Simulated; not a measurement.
CoIr, 2 atoms in the cell. It takes space group P-6m2 (No. 187, hexagonal). The conventional cell has a = 2.675 Å, b = 2.675 Å, c = 4.103 Å, α = 90.00°, β = 90.00°, γ = 120.00°. Around Ir (site symmetry -6m2) lie 6 Co at 2.57 Å and 6 Ir at 2.67 Å. Co (site symmetry -6m2) has 6 Ir at 2.57 Å and 6 Co at 2.67 Å as nearest neighbours. The cell comes from a database or a generator and needn't be the stable form of this composition.

- Program: an electronic-structure code
- Task: single point
- Functional: PBE
- Potentials or basis: built-in PAW
- Cutoff: 420 eV (not typed: the program's choice for these potentials)
- k mesh: 10 × 10 × 6
- Occupations: fermi-dirac, width 0.05 eV
- Spin: collinear spin, ferromagnetic start
- Starting moments: [0.4615384615, 1.5384615385] μB
- Fixed moment: 2 μB

Potentials or basis: built-in PAW.

Command:

```bash
$ dft run input.yaml --threads 2 --pin off --max-ram 5632MiB --backend cpu --events-out ev --progress --plain --runs-dir out
```

Hardware: 2 threads of Arm Neoverse V2 (shared host).

How long does it take, and how much memory?

It took 3.7 s on 2 threads of Arm Neoverse V2 (shared host), peak memory 0.32 GiB. Counts: scf iterations 11, plane waves 523, k points 56, bands 22.
